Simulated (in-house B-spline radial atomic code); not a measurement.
# Am⁸⁵⁺: excited configurations

Wanted: excitation energies of Am⁸⁵⁺ as differences of total energies (ΔSCF).

The numbers are computed with in-house B-spline radial atomic code version 1 (Dirac-Hartree-Fock, average of configuration, Fermi nucleus, basis-set limit), except any that are marked as measured or tabulated.

## 1. The system

- element: americium (Z = 95)
- charge: +85
- electrons: 10
- configuration: [He] 2s2 2p6
- Hamiltonian: Dirac-Coulomb
- nucleus: Fermi, rms radius 5.905 fm

Outer shells as boxes (Hund's rule):

[He] 2s2 2p6
```
[He] core
2s [↑↓]
2p [↑↓][↑↓][↑↓]
```

Input settings:

```ini
Z = 95
electrons = 10.0
configuration = [He] 2s2 2p6
hamiltonian = dirac
method = hf
spin_polarised = False
nucleus = fermi
rms_radius = 5.9048
mass_number = 243
atomic_mass = 243.061379889
speed_of_light = 137.035999084
```

This reference run was done before. Its total energy is -19595.047250 hartree, and its levels are (the highest eight at most):

```csv
orbital,occupation,energy (eV),<r> (bohr)
1s1/2,2,-135036.8,0.01300
2s1/2,2,-32535.7,0.05303
2p1/2,2,-31815.2,0.04273
2p3/2,4,-27168.4,0.05290
```

## 2. Configuration [He] 2s2 2p5 3p1

Input settings:

```ini
Z = 95
electrons = 10.0
configuration = [He] 2s2 2p5 3p1
hamiltonian = dirac
method = hf
spin_polarised = False
nucleus = fermi
rms_radius = 5.9048
mass_number = 243
atomic_mass = 243.061379889
speed_of_light = 137.035999084
```

## 3. Run with [He] 2s2 2p5 6p1

The settings differ from step 2 so:

```diff
@@ -2,3 +2,3 @@
 electrons = 10.0
-configuration = [He] 2s2 2p5 3p1
+configuration = [He] 2s2 2p5 6p1
 hamiltonian = dirac
```

## 4. Configuration [He] 2s1 2p6 6f1

The settings differ from step 3 so:

```diff
@@ -2,3 +2,3 @@
 electrons = 10.0
-configuration = [He] 2s2 2p5 6p1
+configuration = [He] 2s1 2p6 6f1
 hamiltonian = dirac
```

## 5. [He] 2s2 2p5 6f1

The settings differ from step 4 so:

```diff
@@ -2,3 +2,3 @@
 electrons = 10.0
-configuration = [He] 2s1 2p6 6f1
+configuration = [He] 2s2 2p5 6f1
 hamiltonian = dirac
```

## 6. [He] 2s2 2p5 6d1

The settings differ from step 5 so:

```diff
@@ -2,3 +2,3 @@
 electrons = 10.0
-configuration = [He] 2s2 2p5 6f1
+configuration = [He] 2s2 2p5 6d1
 hamiltonian = dirac
```

**Question.** How far above the reference does each configuration lie (order and size, in eV)?

As calculated:

| net move | configuration | energy above the reference (eV) | with Breit, QED, recoil (eV) | largest <r> (bohr) |
| --- | --- | --- | --- | --- |
| 2p → 3p | [He] 2s2 2p5 3p1 | 16346.8 | 16289.7 | 0.135 |
| 2p → 6p | [He] 2s2 2p5 6p1 | 25752.9 | 25678.5 | 0.590 |
| 2p → 6d | [He] 2s2 2p5 6d1 | 25850.0 | 25774.2 | 0.580 |
| 2p → 6f | [He] 2s2 2p5 6f1 | 25886.0 | 25809.6 | 0.551 |
| 2s → 6f | [He] 2s1 2p6 6f1 | 29705.0 | 29592.1 | 0.551 |

Quantum defects of the promoted electron, δ = n − ζ/√(−2ε) with ζ = 86 and ε its orbital energy in hartree:

| promotion | δ |
| --- | --- |
| 2p → 3p | 0.147 |
| 2p → 6p | 0.170 |
| 2p → 6d | 0.072 |
| 2p → 6f | 0.034 |
| 2s → 6f | 0.034 |

What this shows: At the bottom stands 2p → 3p (16346.8 eV), at the top 2s → 6f (29705.0 eV). 1 of them lies more than 2 % above the ionisation threshold that Koopmans' theorem gives (27168.4 eV), where such states can decay by emitting an electron. Of those tabulated, the defect is largest for 6p (0.17) and least for 6f (0.03). Two partly filled shells share a symmetry and can mix in the average, which may lower the energy, for: 2p → 3p; 2p → 6p. These are averages over configurations, without correlation, not spectroscopic levels.

Time and hardware: 6 timed runs behind this took 0.4 to 0.61 s of wall time each (median 0.55 s), on one thread (processor not recorded).
